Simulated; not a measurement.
# Cs2KInBr6: a trial structure relaxed

Aim: relax Cs2KInBr6 from this start, structure listed in a database for this formula (Fm-3m, No. 225), and see where it ends.

Method: DFT r2SCAN, scalar-relativistic, plane waves, PAW.

## Step 1: The structure to begin with

Symmetry: Fm-3m, No. 225, cubic system. The conventional cell has a = 11.773 Å, b = 11.773 Å, c = 11.773 Å, α = 90.00°, β = 90.00°, γ = 90.00°. K (site symmetry m-3m) is surrounded by 6 Br at 3.17 Å. Cs (site symmetry -43m) has 12 Br at 4.17 Å in its first shell of neighbours. Around In (site symmetry m-3m) lie 6 Br at 2.71 Å. Br (site symmetry 4mm) is surrounded by 1 In at 2.71 Å and 1 K at 3.17 Å.

As a file:

```cif
data_structure
_symmetry_space_group_name_H-M 'Fm-3m'
_symmetry_Int_Tables_number 225
_cell_length_a 11.7725
_cell_length_b 11.7725
_cell_length_c 11.7725
_cell_angle_alpha 90.000
_cell_angle_beta 90.000
_cell_angle_gamma 90.000
_cell_volume 1631.58
loop_
_atom_site_label
_atom_site_type_symbol
_atom_site_symmetry_multiplicity
_atom_site_Wyckoff_symbol
_atom_site_fract_x
_atom_site_fract_y
_atom_site_fract_z
_atom_site_occupancy
K1 K 4 b 0.50000 0.00000 0.00000 1
Cs1 Cs 8 c 0.25000 0.25000 0.75000 1
In1 In 4 a 0.00000 0.00000 0.00000 1
Br1 Br 24 e 0.23045 0.00000 0.00000 1
```

## Step 2: Quick check of gap, pressure and forces

input.yaml

```yaml
crystal:
  lattice:
    - [0.0, 5.886266, 5.886266]
    - [5.886266, 0.0, 5.886266]
    - [5.886266, 5.886266, 0.0]
  atoms:
    - { symbol: K, position: [0.5, 0.5, 0.5] }
    - { symbol: Cs, position: [0.75, 0.75, 0.75] }
    - { symbol: Cs, position: [0.25, 0.25, 0.25] }
    - { symbol: In, position: [0.0, 0.0, 0.0] }
    - { symbol: Br, position: [0.769551, 0.230449, 0.230449] }
    - { symbol: Br, position: [0.230449, 0.230449, 0.769551] }
    - { symbol: Br, position: [0.230449, 0.769551, 0.769551] }
    - { symbol: Br, position: [0.230449, 0.769551, 0.230449] }
    - { symbol: Br, position: [0.769551, 0.230449, 0.769551] }
    - { symbol: Br, position: [0.769551, 0.769551, 0.230449] }
basis:
  ecutwfc: 500
kpoints:
  mp_grid: { grid: [4, 4, 4] }
hamiltonian:
  xc: r2scan
scf:
  occupations: { method: gaussian, width: 0.1 }
  lower_state_search: "off"
output:
  forces: true
  stress: true
  eigenvalues: true
```

Launch:

```sh
$ dft run input.yaml --threads 1 --pin off --max-ram 2560MiB --backend cpu --events-out ev --progress --plain --runs-dir out
```

What it wrote (excerpt; [...] marks lines left out):

```text
[...]
SCF converged after 6 iterations
Free energy (F): -35299.874217 eV
[...]
E sigma→0 (E₀):  -35299.874217 eV
Fermi energy:    2.617045 eV
[...]
--- Forces (eV/Å), atoms counted from 1 ---
  atom   1  K      0.00000000     0.00000000     0.00000000
  atom   2  Cs    -0.00000000    -0.00000000     0.00000000
  atom   3  Cs     0.00000000    -0.00000000    -0.00000000
  atom   4  In    -0.00000000     0.00000000     0.00000000
  atom   5  Br    -0.12086688     0.00000000     0.00000000
  atom   6  Br    -0.00000000    -0.00000000    -0.12086688
  atom   7  Br     0.12086688     0.00000000    -0.00000000
  atom   8  Br    -0.00000000    -0.12086688    -0.00000000
[...]
--- Stress (GPa, compression-positive) ---
       -0.888670      -0.000000      -0.000000
       -0.000000      -0.888670       0.000000
        0.000000      -0.000000      -0.888670
  P = ⅓ Tr σ = -0.8887 GPa (-8.887 kbar)
--- Band table (eV; the first three rows and the last of 8) ---
[...]
```

It took 28 s on 1 thread of Arm Neoverse V2, shared host; peak memory 1.8 GiB.

From the probe: pressure -0.9 GPa, largest force 0.12 eV/Å, gap on this mesh 2.87 eV.

(Continued in part 2 of 2.)
